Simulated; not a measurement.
# CHClGe (singlet): correlated methods under varied settings

Aim: run CHClGe (singlet) at one geometry under a spread of methods and options, and see what each costs and gives.

Computed with an electronic-structure code, Gaussian basis. Level: the settings change from run to run.

15 further runs of the same task are left out: 1 for a mislabelled method, 6 that didn't finish, 8 set aside as unsound or not needed.

## 1. The geometry

The geometry is a PBE0/def2-TZVP stationary point (not a proven minimum). No spin-orbit coupling is included. The filled d shell of Ge may be among the frozen orbitals whatever the setting's name suggests; the logs give the count.

4 atoms, charge 0, spin multiplicity 1.

Atoms are counted from 1 here; the program's logs count them from 0.

Bond lengths: C1–Ge2 1.736 Å, C1–H4 1.087 Å, Ge2–Cl3 2.126 Å. Angles: Ge2–C1–H4 133.7°, C1–Ge2–Cl3 129.0°.

## 2. CCSD(T)/cc-pVDZ

File in.yaml:

```yaml
crystal:
  periodic: [false, false, false]
  atoms:
    - {symbol: C, position_ang: [0.000000, -0.791461, 1.828783]}
    - {symbol: Ge, position_ang: [0.000000, 0.259438, 0.447116]}
    - {symbol: Cl, position_ang: [0.000000, -0.245771, -1.618173]}
    - {symbol: H, position_ang: [0.000000, -0.621301, 2.902599]}
basis:
  gaussian: {orbitals: cc-pVDZ}
magnetization: {spin_polarized: false}
hamiltonian: {xc: {name: B3LYP}}
correlation: {method: ccsd_t, electrons: outside_noble_gas}
output: {forces: true}
```

Run with:

```
dft run in.yaml --threads 1 --pin off --events-out ev --progress --plain --max-ram 2393MiB
```

The program printed, cut to the lines that bear on the results:

```text
Functional definition: B3LYP
  name "B3LYP"
  cite "Stephens, Devlin, Chabalowski & Frisch, J. Phys. Chem. 98, 11623 (1994) doi:10.1021/j100096a001"
  cite "Becke, Phys. Rev. A 38, 3098 (1988) doi:10.1103/PhysRevA.38.3098"
  cite "Lee, Yang & Parr, Phys. Rev. B 37, 785 (1988) doi:10.1103/PhysRevB.37.785"
  cite "Vosko, Wilk & Nusair, Can. J. Phys. 58, 1200 (1980) doi:10.1139/p80-159"
[...]
700 factors; integrals over basis functions are off by at most 6.9e-4 eV
[...]
mean field -70092.14985870 eV, -2575.8389971415 hartree, gradient 4.9e-6 eV, S^2 0.000000; 1 other end points of the search recorded, 0 dependent functions left out; unrestricted orbitals would lower it
unrestricted determinant -70020.16627632 eV, -2573.1936492813 hartree, S^2 1.0945
20 core orbitals not correlated: weight in the atoms' cores, before any rotation towards them, 0.998 or more for the frozen orbitals, at most 0.001 for the correlated occupied ones
reference -70018.72115032 eV, -2573.1405418805 hartree; 8, 8 occupied and 36, 36 virtual orbitals, 700 factors
second order -10.54598534 eV of doubles, -0.38512552 eV of singles
cycle   1  -10.27638068 eV  change    6.4e-1 eV  update   1.6e-1
[...]
cycle  15  -10.97861176 eV  change    2.4e-6 eV  update   8.4e-7
perturbative correction -0.60278921 eV, -0.0221520949 hartree
[...]
Total energy: -70030.30255129 eV, -2573.5661505161 hartree
Atom 0 at     0.000000    -0.791461     1.828783 Å, force    -0.000000    -0.773462     0.384177 eV/Å
Atom 1 at     0.000000     0.259438     0.447116 Å, force    -0.000000     0.780413    -0.307583 eV/Å
Atom 2 at     0.000000    -0.245771    -1.618173 Å, force     0.000000    -0.115657    -0.603414 eV/Å
Atom 3 at     0.000000    -0.621301     2.902599 Å, force     0.000000     0.108707     0.526820 eV/Å
Dipole moment:     0.000000     0.207584     0.132448 e Å
```

Run time: 7.5 s. Hardware: 1 thread of Intel Xeon 6975P-C, shared host.

From the report: correlation -11.5814 eV; T1 0.018; largest double amplitude 0.17. The orbitals are Kohn-Sham ones, so correlation energy and T1 don't compare with those on Hartree-Fock orbitals.

## 3. MP2 on RHF/def2-SVP

Edit in.yaml of step 2 so:

```diff
@@ -8,6 +8,4 @@
 basis:
-  gaussian: {orbitals: cc-pVDZ}
+  gaussian: {orbitals: def2-SVP}
 magnetization: {spin_polarized: false}
-hamiltonian: {xc: {name: B3LYP}}
-correlation: {method: ccsd_t, electrons: outside_noble_gas}
-output: {forces: true}
+correlation: {method: mp2, electrons: outside_noble_gas}
```

Same command.

The program printed:

```text
Functional definition: HF
  name "HF"
  cite "Fock, Z. Phys. 61, 126 (1930) doi:10.1007/BF01340294"
  parent pbe
  exchange = exact_x
  correlation = 0
671 factors; integrals over basis functions are off by at most 1.1e-3 eV
mean field evaluation 1: about -70005.0431 eV, gradient 2.9e1 eV
mean field evaluation 2: about -70005.0639 eV, gradient 2.9e1 eV
mean field evaluation 4: about -70008.0076 eV, gradient 3.0e0 eV
mean field evaluation 8: about -70008.1476 eV, gradient 5.5e-1 eV
mean field evaluation 16: about -70005.5096 eV, gradient 5.5e-1 eV
mean field -70008.15963872 eV, -2572.7524134880 hartree, gradient 7.9e-6 eV, S^2 0.000000; 1 other end points of the search recorded, 0 dependent functions left out; unrestricted orbitals would lower it
20 core orbitals not correlated: weight in the atoms' cores, before any rotation towards them, 0.998 or more for the frozen orbitals, at most 0.001 for the correlated occupied ones
reference -70008.15963872 eV, -2572.7524134880 hartree; 8, 8 occupied and 41, 41 virtual orbitals, 671 factors
second order -9.43850043 eV of doubles, -0.00000000 eV of singles
Total energy: -70017.59813914 eV, -2573.0992719810 hartree
```

It took 1.7 s on 1 thread of Intel Xeon 6975P-C, shared host.

## 4. CCSD on RHF/cc-pVDZ

Edit in.yaml of step 3 so:

```diff
@@ -8,4 +8,4 @@
 basis:
-  gaussian: {orbitals: def2-SVP}
+  gaussian: {orbitals: cc-pVDZ}
 magnetization: {spin_polarized: false}
-correlation: {method: mp2, electrons: outside_noble_gas}
+correlation: {method: ccsd, electrons: outside_noble_gas}
```

The command is unchanged.

The program printed, cut to the lines that bear on the results:

```text
Functional definition: HF
  name "HF"
  cite "Fock, Z. Phys. 61, 126 (1930) doi:10.1007/BF01340294"
  parent pbe
[...]
700 factors; integrals over basis functions are off by at most 6.9e-4 eV
[...]
mean field -70019.49921197 eV, -2573.1691351186 hartree, gradient 3.5e-6 eV, S^2 0.000000; 2 other end points of the search recorded, 0 dependent functions left out; unrestricted orbitals would lower it
determinant -70019.49921197 eV, -2573.1691351186 hartree, with singles and doubles -70030.00248757 eV, -2573.5551233777 hartree
determinant -70016.83206554 eV, -2573.0711192954 hartree, with singles and doubles -70026.28369218 eV, -2573.4184601677 hartree
20 core orbitals not correlated: weight in the atoms' cores, before any rotation towards them, 0.998 or more for the frozen orbitals, at most 0.001 for the correlated occupied ones
reference -70019.49921197 eV, -2573.1691351186 hartree; 8, 8 occupied and 36, 36 virtual orbitals, 700 factors
second order -9.47585649 eV of doubles, -0.00000000 eV of singles
cycle   1  -10.50347750 eV  change   -2.0e-4 eV  update   3.1e-3
[...]
cycle   9  -10.50510377 eV  change    4.8e-6 eV  update   4.7e-6
WARN: the results are in doubt because among natural orbitals full CI differs from the method by -0.116 eV
Total energy: -70030.00431574 eV, -2573.5551905616 hartree
In doubt: among natural orbitals full CI differs from the method by -0.116 eV
```

Wall time 2.5 s (1 thread of Intel Xeon 6975P-C, shared host).

From the report: correlation -10.5051 eV; T1 0.050; largest double amplitude 0.17. Mind the lines of doubt at the end of the log.

## 5. BCCD on UHF/cc-pVDZ

Edit in.yaml of step 4 so:

```diff
@@ -9,3 +9,4 @@
   gaussian: {orbitals: cc-pVDZ}
-magnetization: {spin_polarized: false}
-correlation: {method: ccsd, electrons: outside_noble_gas}
+magnetization: {spin_polarized: true, initial_magnetization: 0}
+correlation: {method: bccd, electrons: outside_noble_gas}
+scf: {omitted_lower_state_checks: [cluster_reference]}
```

The command is unchanged.

The program printed, cut to the lines that bear on the results:

```text
Functional definition: HF
  name "HF"
  cite "Fock, Z. Phys. 61, 126 (1930) doi:10.1007/BF01340294"
  parent pbe
[...]
700 factors; integrals over basis functions are off by at most 6.9e-4 eV
[...]
mean field -70020.41655739 eV, -2573.2028469412 hartree, gradient 1.6e-6 eV, S^2 1.286088; 12 other end points of the search recorded, 0 dependent functions left out
20 core orbitals not correlated: weight in the atoms' cores, before any rotation towards them, 0.998 or more for the frozen orbitals, at most 0.001 for the correlated occupied ones
reference -70020.41655739 eV, -2573.2028469412 hartree; 8, 8 occupied and 36, 36 virtual orbitals, 700 factors
second order -7.90513549 eV of doubles, -0.00000000 eV of singles
cycle   1  -8.64560500 eV  change   -7.4e-1 eV  update   1.1e-1
[...]
cycle  26  -9.51320497 eV  change   -3.6e-6 eV  update   3.0e-6
WARN: the results are in doubt because among natural orbitals full CI differs from the method by -0.098 eV
Total energy: -70029.92976236 eV, -2573.5524507755 hartree
In doubt: among natural orbitals full CI differs from the method by -0.098 eV
Checks for a lower state left out: cluster_reference
```

Run time: 14 s. Hardware: 1 thread of Intel Xeon 6975P-C, shared host.

From the report: ⟨S²⟩ of the determinant 1.286 (pure singlet: 0.00); correlation -9.5132 eV; largest double amplitude 0.18. The determinant is far from a pure spin state, so its energy mixes those of several spin states (harmless only where they are near-degenerate, as at dissociation). The program marks this result as in doubt; its last lines say why.

## 6. HF/6-31G

File in.yaml:

```yaml
crystal:
  periodic: [false, false, false]
  atoms:
    - {symbol: C, position_ang: [0.000000, -0.791461, 1.828783]}
    - {symbol: Ge, position_ang: [0.000000, 0.259438, 0.447116]}
    - {symbol: Cl, position_ang: [0.000000, -0.245771, -1.618173]}
    - {symbol: H, position_ang: [0.000000, -0.621301, 2.902599]}
basis:
  gaussian: {orbitals: 6-31G}
magnetization: {spin_polarized: false}
hamiltonian: {xc: hf}
scf: {lower_state_search: light}
output: {forces: true, orbitals: {seedname: orbitals}}
```

Launched as before.

The program printed, cut to the lines that bear on the results:

```text
Functional definition: HF
  name "HF"
  cite "Fock, Z. Phys. 61, 126 (1930) doi:10.1007/BF01340294"
  parent pbe
[...]
554 factors; integrals over basis functions are off by at most 3.9e-4 eV
[...]
mean field -70009.41601745 eV, -2572.7985845546 hartree, gradient 2.5e-5 eV, S^2 0.000000; 0 other end points of the search recorded, 0 dependent functions left out
[...]
reference -70009.41601745 eV, -2572.7985845546 hartree; 28, 28 occupied and 25, 25 virtual orbitals, 554 factors
Total energy: -70009.41601745 eV, -2572.7985845546 hartree
Atom 0 at     0.000000    -0.791461     1.828783 Å, force    -0.000000    -0.091534     1.095525 eV/Å
Atom 1 at     0.000000     0.259438     0.447116 Å, force    -0.000000     1.390652     1.133079 eV/Å
Atom 2 at     0.000000    -0.245771    -1.618173 Å, force    -0.000000    -0.762230    -1.816376 eV/Å
Atom 3 at     0.000000    -0.621301     2.902599 Å, force     0.000000    -0.536888    -0.412228 eV/Å
Dipole moment:     0.000000     0.080990     0.425964 e Å
```

It took 0.84 s on 1 thread of Intel Xeon 6975P-C, shared host.

## 7. CCSD/aug-cc-pVDZ

Edit in.yaml of step 6 so:

```diff
@@ -8,6 +8,6 @@
 basis:
-  gaussian: {orbitals: 6-31G}
+  gaussian: {orbitals: aug-cc-pVDZ}
 magnetization: {spin_polarized: false}
-hamiltonian: {xc: hf}
-scf: {lower_state_search: light}
-output: {forces: true, orbitals: {seedname: orbitals}}
+hamiltonian: {xc: {name: r2SCAN}}
+correlation: {method: ccsd, electrons: outside_noble_gas}
+output: {forces: true}
```

The command is unchanged.

The program printed, cut to the lines that bear on the results:

```text
Functional definition: r2SCAN
  name "r2SCAN"
  cite "Furness, Kaplan, Ning, Perdew & Sun, J. Phys. Chem. Lett. 11, 8208 (2020) doi:10.1021/acs.jpclett.0c02405"
  cite "Furness, Kaplan, Ning, Perdew & Sun, J. Phys. Chem. Lett. 11, 9248 (2020) doi:10.1021/acs.jpclett.0c03077"
  parent r2scan
[...]
1000 factors; integrals over basis functions are off by at most 1.1e-3 eV
[...]
mean field -70088.92974087 eV, -2575.7206599941 hartree, gradient 1.8e-6 eV, S^2 0.000000; 0 other end points of the search recorded, 0 dependent functions left out; unrestricted orbitals would lower it
[...]
unrestricted determinant -70020.59131196 eV, -2573.2092690531 hartree, S^2 1.2807
20 core orbitals not correlated: weight in the atoms' cores, before any rotation towards them, 0.997 or more for the frozen orbitals, at most 0.001 for the correlated occupied ones
reference -70018.79898709 eV, -2573.1434023291 hartree; 8, 8 occupied and 67, 67 virtual orbitals, 1000 factors
second order -11.17383179 eV of doubles, -0.41744719 eV of singles
cycle   1  -10.82747011 eV  change    7.5e-1 eV  update   1.7e-1
[...]
cycle  13  -11.56128714 eV  change   -9.1e-6 eV  update   6.7e-6
WARN: the results are in doubt because among natural orbitals full CI differs from the method by -0.100 eV
[...]
Total energy: -70030.36027423 eV, -2573.5682717949 hartree
Atom 0 at     0.000000    -0.791461     1.828783 Å, force     0.000000    -0.598698     0.347995 eV/Å
Atom 1 at     0.000000     0.259438     0.447116 Å, force     0.000000     0.675184    -0.039654 eV/Å
Atom 2 at     0.000000    -0.245771    -1.618173 Å, force    -0.000000    -0.146017    -0.694345 eV/Å
Atom 3 at     0.000000    -0.621301     2.902599 Å, force    -0.000000     0.069532     0.386005 eV/Å
Dipole moment:    -0.000000     0.214740     0.084361 e Å
In doubt: among natural orbitals full CI differs from the method by -0.100 eV
```

Run time: 21 s. Hardware: 1 thread of Intel Xeon 6975P-C, shared host; peak memory 0.34 GiB.

From the report: correlation -11.5613 eV; T1 0.018; largest double amplitude 0.15. The orbitals are Kohn-Sham ones, so correlation energy and T1 don't compare with those on Hartree-Fock orbitals. The program marks this result as in doubt; its last lines say why.

## 8. CASSCF(2,6)/STO-3G

Edit in.yaml of step 7 so:

```diff
@@ -8,6 +8,6 @@
 basis:
-  gaussian: {orbitals: aug-cc-pVDZ}
-magnetization: {spin_polarized: false}
-hamiltonian: {xc: {name: r2SCAN}}
-correlation: {method: ccsd, electrons: outside_noble_gas}
+  gaussian: {orbitals: STO-3G}
+correlation: {active_space: {window: {electrons: 2, orbitals: 6}, states: [{multiplicity: 1, weights: [1, 1, 1]}], root: 0}}
+accuracy: high
+scf: {lower_state_search: off}
 output: {forces: true}
```

The command is unchanged.

The program printed, cut to the lines that bear on the results:

```text
Functional definition: HF
  name "HF"
  cite "Fock, Z. Phys. 61, 126 (1930) doi:10.1007/BF01340294"
  parent pbe
[...]
518 factors; integrals over basis functions are off by at most 3.4e-9 eV
[...]
mean field -69230.67723122 eV, -2544.1804620088 hartree, gradient 2.7e-8 eV, S^2 0.000000; 0 other end points of the search recorded, 0 dependent functions left out
reference -69230.67723122 eV, -2544.1804620088 hartree; 28, 28 occupied and 5, 5 virtual orbitals, 518 factors
state -69231.60877233 eV, -2544.2146955132 hartree
state -69229.81166466 eV, -2544.1486530245 hartree
state -69227.54345270 eV, -2544.0652977724 hartree
[...]
Total energy: -69231.60877233 eV, -2544.2146955132 hartree
Atom 0 at     0.000000    -0.791461     1.828783 Å, force    -0.000000     3.148682    -4.600984 eV/Å
Atom 1 at     0.000000     0.259438     0.447116 Å, force     0.000000    -2.696858     4.337042 eV/Å
Atom 2 at     0.000000    -0.245771    -1.618173 Å, force     0.000000    -0.295630    -0.067222 eV/Å
Atom 3 at     0.000000    -0.621301     2.902599 Å, force     0.000000    -0.156194     0.331164 eV/Å
Dipole moment:    -0.000000     0.055236     0.554319 e Å
Checks for a lower state left out: stability, starts, cluster_reference, orbital_swaps, neighbouring_geometries, increment
```

Run time: 1.1 s. Hardware: 1 thread of Intel Xeon 6975P-C, shared host.

From the report: 36 determinants; active occupations (of the averaged states) 0.99, 0.95, 0.05, 0.00, 0.00, 0.00.

## 9. MP2 on RHF/cc-pVDZ

File in.yaml:

```yaml
crystal:
  periodic: [false, false, false]
  atoms:
    - {symbol: C, position_ang: [0.000000, -0.791461, 1.828783]}
    - {symbol: Ge, position_ang: [0.000000, 0.259438, 0.447116]}
    - {symbol: Cl, position_ang: [0.000000, -0.245771, -1.618173]}
    - {symbol: H, position_ang: [0.000000, -0.621301, 2.902599]}
basis:
  gaussian: {orbitals: cc-pVDZ}
magnetization: {spin_polarized: false}
correlation: {method: mp2, electrons: outside_noble_gas}
```

The command is unchanged.

The program printed:

```text
Functional definition: HF
  name "HF"
  cite "Fock, Z. Phys. 61, 126 (1930) doi:10.1007/BF01340294"
  parent pbe
  exchange = exact_x
  correlation = 0
700 factors; integrals over basis functions are off by at most 6.9e-4 eV
mean field evaluation 1: about -70016.6772 eV, gradient 2.7e1 eV
mean field evaluation 2: about -70016.6842 eV, gradient 2.7e1 eV
mean field evaluation 4: about -70019.3589 eV, gradient 2.9e0 eV
mean field evaluation 8: about -70019.4985 eV, gradient 1.5e-1 eV
mean field evaluation 16: about -70016.8321 eV, gradient 2.7e-2 eV
mean field -70019.49921197 eV, -2573.1691351186 hartree, gradient 3.5e-6 eV, S^2 0.000000; 1 other end points of the search recorded, 0 dependent functions left out; unrestricted orbitals would lower it
20 core orbitals not correlated: weight in the atoms' cores, before any rotation towards them, 0.998 or more for the frozen orbitals, at most 0.001 for the correlated occupied ones
reference -70019.49921197 eV, -2573.1691351186 hartree; 8, 8 occupied and 36, 36 virtual orbitals, 700 factors
second order -9.47585649 eV of doubles, -0.00000000 eV of singles
Total energy: -70028.97506845 eV, -2573.5173664215 hartree
```

Run time: 1.5 s. Hardware: 1 thread of Intel Xeon 6975P-C, shared host.

## 10. NEVPT4(SD)(14,7)/STO-3G

Edit in.yaml of step 9 so:

```diff
@@ -8,4 +8,4 @@
 basis:
-  gaussian: {orbitals: cc-pVDZ}
-magnetization: {spin_polarized: false}
-correlation: {method: mp2, electrons: outside_noble_gas}
+  gaussian: {orbitals: STO-3G, fitting: {mean_field: def2-universal-jkfit}}
+correlation: {method: fic_nevpt4_sd, electrons: all, active_space: {window: {electrons: 14, orbitals: 7}}}
+accuracy: high
```

Launched as before.

The program printed:

```text
Functional definition: HF
  name "HF"
  cite "Fock, Z. Phys. 61, 126 (1930) doi:10.1007/BF01340294"
  parent pbe
  exchange = exact_x
  correlation = 0
487 factors; integrals over basis functions are off by at most 1.6e-2 eV
mean field evaluation 1: about -69229.7256 eV, gradient 1.2e1 eV
mean field evaluation 2: about -69230.3830 eV, gradient 8.3e0 eV
mean field evaluation 4: about -69230.6642 eV, gradient 1.0e0 eV
mean field evaluation 8: about -69230.7010 eV, gradient 1.6e-6 eV
mean field -69230.70104911 eV, -2544.1813373003 hartree, gradient 1.6e-8 eV, S^2 0.000000; 0 other end points of the search recorded, 0 dependent functions left out; unrestricted orbitals would lower it
reference -69230.70104911 eV, -2544.1813373003 hartree; 28, 28 occupied and 5, 5 virtual orbitals, 487 factors
state -69230.70104911 eV, -2544.1813373003 hartree
state -69230.70104911 eV, -2544.1813373003 hartree; corrected -69234.74210672 eV, -2544.3298434282 hartree
WARN: 7 active orbitals are nearly empty or full. The corrections depend on them more than the energy does, and are more stable in an active space without them
Total energy: -69234.74210672 eV, -2544.3298434282 hartree
```

Run time: 2.8 s. Hardware: 1 thread of Intel Xeon 6975P-C, shared host.

From the report: 1 determinant; active occupations 2.00, 2.00, 2.00, 2.00, 2.00, 2.00, 2.00. The report marks this result as in doubt.

## 11. All runs side by side

 † marks a result that the program doubts.

```tsv
level	correlated	functions	energy (eV)	time
CCSD(T)/cc-pVDZ (on B3LYP orbitals)	outside noble gas	64	-70030.3026	7.5 s
MP2 on RHF/def2-SVP	outside noble gas	69	-70017.5981	1.7 s
CCSD on RHF/cc-pVDZ †	outside noble gas	64	-70030.0043	2.5 s
BCCD on UHF/cc-pVDZ †	outside noble gas	64	-70029.9298	14 s
HF/6-31G		53	-70009.4160	0.84 s
CCSD/aug-cc-pVDZ (on r2SCAN orbitals) †	outside noble gas	95	-70030.3603	21 s
CASSCF(2,6)/STO-3G (lowest root of an average)		33	-69231.6088	1.1 s
MP2 on RHF/cc-pVDZ	outside noble gas	64	-70028.9751	1.5 s
NEVPT4(SD)(14,7)/STO-3G †	all	33	-69234.7421	2.8 s
```

## 12. Outcome

| quantity | value |
| --- | --- |
| runs | 9 |
| quickest | HF/6-31G, 0.84 s |
| slowest | CCSD/aug-cc-pVDZ (on r2SCAN orbitals) †, 21 s |

What this shows: Total energies in different bases, with other cores or another treatment of relativity can't be set against each other. CCSD/aug-cc-pVDZ (on r2SCAN orbitals) † took 24 times as long as HF/6-31G; the jobs differ in more than the method.
